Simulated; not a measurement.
# CdS: response to strain, part 2 of 2

CdS is deformed so: zz strain of -3 %. What stress and forces result, by LAPW, PAW and all-electron datasets made for the crystal?

DFT PBEsol; a database cell (COD). «Crystal datasets» are all-electron PAW datasets made for this crystal. The steps go on from the part before.

**5. Datasets made for this crystal**

The input, input.yaml:

```yaml
crystal:
  lattice:
    - [4.1347992034, 0.0, 0.0]
    - [-2.0673996017, 3.5808411497, 0.0]
    - [0.0, 0.0, 6.54653]
  atoms:
    - { symbol: Cd, position: [0.3333333333, 0.6666666667, 0.0] }
    - { symbol: Cd, position: [0.6666666667, 0.3333333333, 0.5] }
    - { symbol: S, position: [0.3333333333, 0.6666666667, 0.385] }
    - { symbol: S, position: [0.6666666667, 0.3333333333, 0.885] }
kpoints:
  mp_grid: { grid: [7, 7, 4] }
scf:
  occupations: { method: fermi_dirac, width: 0.01 }
hamiltonian:
  xc: pbesol
  pseudopotentials: { kind: all_electron, datasets: crystal }
output:
  forces: true
  stress: true
  eigenvalues: true
  efg: { contact_densities: true }
```

Command:

```bash
> dft run input.yaml --threads 1 --pin off --max-ram 6144MiB --backend cpu --events-out ev --progress --plain --runs-dir out
```

Standard output:

```text
hamiltonian.pseudopotentials.datasets: crystal makes datasets for this crystal and solves the spheres of its atoms anew in each pass: cutoff 260.0 eV, the density's 1040.0 eV; for an error of 0.50 meV an atom under PBE, 2.0 meV for the cell; an energy difference from a run of another recipe may be off by several times the error for the cell, under r2SCAN by more, where some 0.1 meV an atom stays at smaller errors; S in spheres of 1.127 Å, 6 of its electrons in bands; Cd in spheres of 1.376 Å, 12 of its electrons in bands, 8 on its site; only band paths and densities of states list, in semicore columns, the levels of the semicore shells that are solved separately: 4s of Cd, 4p of Cd
Cd: output.efg is read without spin–orbit coupling, which moves field gradients at and beside such atoms by some per cent and up to a factor of two; PAW files take it under magnetization.noncollinear and magnetization.spin_orbit
Engine: dft
Pseudopotentials: kind: all_electron
Pseudopotential: Cd, paw, valence charge 20, recommended cutoff 260 eV (normal), Koelling and Harmon's equation, gaussian nucleus
Pseudopotential: S, paw, valence charge 6, recommended cutoff 260 eV (normal), Koelling and Harmon's equation, gaussian nucleus
Functional definition: PBEsol
  exchange = pbesol_x
  correlation = pbesol_c
Crystal: 4 atoms, lattice volume = 96.928 Å³
Basis set: ecut = 260 eV, 941 PW (Γ), exchange–correlation on 48×48×72 points (8 copies of the dense FFT grid, shifted against one another)
Bands: 22, of which v1, the nominal top of the filled ones, is band 18 counted from 1 (17 counted from 0)
Symmetry: 12 space group operations
Space group: P63mc (ITA 186), of the structure as read, at distance tolerance 4.6e-5 Å
k-points: 24 of 196 (time reversal used)
Non-local potential: Cd, projectors of the file, l = 0: 1, l = 1: 1, l = 2: 2
Non-local potential: S, projectors of the file, l = 0: 1, l = 1: 1, l = 2: 2
PAW form: soft (Blöchl's): semilocal exchange-correlation on the pseudo side does not see the compensation charge
PAW one-centre angular grid: Cd, 590 points (default); XC on its mesh's 1869 points in the sphere
PAW one-centre angular grid: S, 110 points (default); XC on its mesh's 1923 points in the sphere
Initial density: superposition of atomic densities (neutral atoms: chi_scale 0, normalization atom)
Initial wavefunctions: pseudopotential atomic-orbital guess
Functional: x = pbesol(κ = 0.804, μ = 0.12345679012345678), c = pbesol(β = 0.046)
iter 1 solved again at ethr=7.97e-3 eV; its pass at ethr=1.00e-1 eV (dr2=2.87e0 eV) is discarded
SCF iter   1: F=—  HF=-326024.586855 eV  |F-HF|=—  |Δ(HF+E_count)|=         —  Δρ=3.84e-2  dr2=2.87e0  ethr=7.97e-3  ⟨swp⟩=3.0  Hψ=2686  notcnv=0
preconditioner: auto → Resta (q_TF=auto, 2.313 Å⁻¹)  ε∞=5.7  [insulator: Δε(μ)=1.625 eV  Ē_g=10.420 eV  σ=0.010 eV  W_gap=1.00  n_scr=22 (ndim 8)  ℏωp=22.6 eV  f_vac=0.019  D(μ)=0.00/eV (n_scr^D=0)  ε∞_Penn≈5.7]
SCF iter   2: F=—  HF=-326023.816237 eV  |F-HF|=—  |Δ(HF+E_count)|=   7.71e-1  Δρ=1.79e-2  dr2=4.77e-1  ethr=7.97e-3  ⟨swp⟩=3.0  Hψ=1200  notcnv=0
iter 3 solved again at ethr=9.36e-5 eV; its pass at ethr=1.33e-3 eV (dr2=3.37e-2 eV) is discarded
SCF iter   3: F=—  HF=-326023.690873 eV  |F-HF|=—  |Δ(HF+E_count)|=   1.25e-1  Δρ=6.07e-3  dr2=3.37e-2  ethr=9.36e-5  ⟨swp⟩=3.1  Hψ=2571  notcnv=0  defer=5
SCF iter   4: F=—  HF=-326023.691378 eV  |F-HF|=—  |Δ(HF+E_count)|=   5.04e-4  Δρ=2.54e-3  dr2=5.25e-3  ethr=9.36e-5  ⟨swp⟩=3.2  Hψ=1413  notcnv=0  defer=3
SCF iter   5: F=—  HF=-326023.691700 eV  |F-HF|=—  |Δ(HF+E_count)|=   3.22e-4  Δρ=7.62e-4  dr2=6.64e-4  ethr=1.46e-5  ⟨swp⟩=3.4  Hψ=1445  notcnv=0  defer=4
SCF iter   6: F=—  HF=-326023.692057 eV  |F-HF|=—  |Δ(HF+E_count)|=   3.57e-4  Δρ=4.02e-4  dr2=2.23e-4  ethr=1.84e-6  ⟨swp⟩=2.1  Hψ=1231  notcnv=0  defer=2
SCF iter   7: F=—  HF=-326023.692260 eV  |F-HF|=—  |Δ(HF+E_count)|=   2.03e-4  Δρ=9.95e-5  dr2=1.26e-5  ethr=6.18e-7  ⟨swp⟩=3.3  Hψ=1234  notcnv=0  defer=4
SCF iter   8: F=—  HF=-326023.692305 eV  |F-HF|=—  |Δ(HF+E_count)|=   4.47e-5  Δρ=3.62e-5  dr2=2.05e-6  ethr=3.51e-8  ⟨swp⟩=3.0  Hψ=1341  notcnv=0
SCF iter   9: F=-326023.692307 eV  HF=-326023.692307 eV  |F-HF|=1.06e-7  |Δ(HF+E_count)|=   2.10e-6  Δρ=6.08e-6  dr2=5.41e-8  ethr=5.71e-9  ⟨swp⟩=3.0  Hψ=1182  notcnv=0
SCF 1 converged in 9 iterations: F = -326023.692305 eV  dr2 = 5.41e-8
  Residual-converged pass: ⟨swp⟩=4.0  Hψ=1712  notcnv=0  max |occ|·‖R‖ = 6.4e-6 eV (tolerance 6.7e-6 eV)  dr2=5.60e-8  dr2_onsite=3.22e-8  max |Δocc| = 0.0e0
SCF converged after 9 iterations
Free energy (F): -326023.692305 eV
Harris-Foulkes:  -326023.692305 eV  (|F-HF|=1.06e-7)
Internal energy: -326023.692305 eV  (E = F + TS)
E sigma→0 (E₀):  -326023.692305 eV
Past the cutoff: the bands carry plane waves up to 1.75 times it, of which those up to 1.5 times it add -0.000206 eV an atom, each by itself; the spheres take 0.000308 eV an atom off the energy for waves past 1.75 times it
By the cutoff:   a pressure is off by up to 0.007 GPa (1.2 times the spheres' own share and the shells' term, over an atom's volume, and 0.004 GPa: a bound that held against runs at twice the plane waves)
Past the cutoffs: a stress includes 0.0008 GPa for waves and charges beyond them, in addition to the slope of what the spheres take
In the spheres:  the bands' charges fall short by 2.1e-6 e at most (sound up to 1e-3), those of shells solved beside the bands by 1.6e-7 e (sound up to 5e-4)
Fermi energy:    8.566970 eV
--- Per-component energies (eV) ---
  The terms above E_closure are by the made datasets' own strengths, without shells solved beside the bands.
--- Forces (eV/Å), atoms counted from 1 ---
  atom   1  Cd     0.00000000     0.00000000     0.05253849
  atom   2  Cd     0.00000000    -0.00000000     0.05253849
  atom   3  S     -0.00000000     0.00000000    -0.05258627
  atom   4  S      0.00000000    -0.00000000    -0.05258627
  max |Σ_I F_I| component: 9.55e-5 eV/Å
--- Stress (GPa, compression-positive) ---
        0.966049      -0.000000       0.000000
        0.000000       0.966049       0.000000
        0.000000       0.000000       1.750462
  P = ⅓ Tr σ = 1.2275 GPa (12.275 kbar)
  It holds what live shells' own plane waves past their cutoff add
--- PAW observables at the nuclei: V_zz in 10²¹ V/m², potentials from the cell's mean, atoms counted from 1 ---
  atom   1  Cd V_zz =    +1.057418   η = 0.0000   by run symmetry: allowed
            electrostatic potential = -7702.267453 V   contact ρ = 1034345.723374 e/Å³
  atom   2  Cd V_zz =    +1.057418   η = 0.0000   by run symmetry: allowed
            electrostatic potential = -7702.267453 V   contact ρ = 1034345.723374 e/Å³
  atom   3  S  V_zz =    -0.999259   η = 0.0000   by run symmetry: allowed
            electrostatic potential = -1632.239169 V   contact ρ = 19717.250832 e/Å³
  atom   4  S  V_zz =    -0.999259   η = 0.0000   by run symmetry: allowed
            electrostatic potential = -1632.239169 V   contact ρ = 19717.250832 e/Å³
--- Band table (eV; the first three rows and the last of 24) ---
  k-point 0: bands = ["-4.5307", "-4.0448", "0.2020", "0.2020", "0.2374", "0.2862", "0.2862", "0.6604", "0.6604", "0.7731", "0.7731", "1.1805", "3.5000", "7.1397", "7.1397", "7.9635", "7.9635", "7.9879", "9.1444", "10.4801"]
  k-point 1: bands = ["-4.4570", "-4.1119", "0.2097", "0.2097", "0.2692", "0.2692", "0.2785", "0.6810", "0.6810", "0.7607", "0.7607", "0.8570", "4.1827", "6.9764", "7.2539", "7.2539", "7.8361", "7.8361", "10.0579", "10.5993"]
  k-point 2: bands = ["-4.2812", "-4.2812", "0.2349", "0.2349", "0.2349", "0.2349", "0.4599", "0.4599", "0.7249", "0.7249", "0.7249", "0.7249", "5.5367", "5.5367", "7.5384", "7.5384", "7.5384", "7.5384", "10.7281", "10.7281"]
  k-point 23: bands = ["-3.9588", "-3.9588", "0.3952", "0.3952", "0.4380", "0.4380", "0.6287", "0.6287", "0.7060", "0.7060", "1.2338", "1.2338", "3.8016", "3.8016", "5.5206", "5.5206", "6.8933", "6.8933", "12.3798", "12.3798"]
```

Wall time 17 s (1 thread of Arm Neoverse V2, shared host); peak memory 0.7 GiB.

Read from it: pressure 1.23 GPa; gap on the k mesh 1.16 eV; largest force 0.053 eV/Å; Vzz Cd1 1.06 (η = 0.00), S3 -1.00 (η = 0.00) (10²¹ V/m²).

**6. Side by side**

Stress (GPa, compression positive):

```
          method    xx    yy    zz    yz    xz    xy
            LAPW  0.97  0.97  1.75  0.00  0.00  0.00
             PAW  0.94  0.94  1.73  0.00  0.00  0.00
crystal datasets  0.97  0.97  1.75  0.00  0.00  0.00
```

Forces (eV/Å):

```
atom  LAPW x  LAPW y  LAPW z  PAW x  PAW y   PAW z  crystal datasets x  crystal datasets y  crystal datasets z
 Cd1   0.000   0.000   0.053  0.000  0.000   0.053               0.000               0.000               0.053
 Cd2   0.000   0.000   0.053  0.000  0.000   0.053               0.000               0.000               0.053
  S3   0.000   0.000  -0.053  0.000  0.000  -0.053               0.000               0.000              -0.053
  S4   0.000   0.000  -0.053  0.000  0.000  -0.053               0.000               0.000              -0.053
```

| method | pressure (GPa) | gap on the k mesh (eV) | largest force (eV/Å) | Vzz Cd1 (10²¹ V/m²) | Vzz S3 (10²¹ V/m²) | SCF cycles, all passes |
| --- | --- | --- | --- | --- | --- | --- |
| LAPW | 1.23 | 1.16 | 0.053 | – | – | 9 |
| PAW | 1.20 | 1.16 | 0.053 | 1.04 | -1.00 | 7 |
| crystal datasets | 1.23 | 1.16 | 0.053 | 1.06 | -1.00 | 9 |

**7. What came out**

What follows sums up all 2 parts.

| quantity | value |
| --- | --- |
| pressure | LAPW 1.23, PAW 1.20, crystal datasets 1.23 GPa |
| largest shear or deviatoric stress (LAPW) | 0.52 GPa |

The largest part of the stress beyond the pressure is 0.52 GPa in size, in the zz component; the atoms are carried along and not relaxed. No run of the undeformed cell stands beside it, so the pressure holds what the given cell had before the change. PAW: stress within 0.03 GPa of LAPW, forces within 1 meV/Å. Crystal datasets: stress within 0.01 GPa of LAPW, forces within 1 meV/Å.
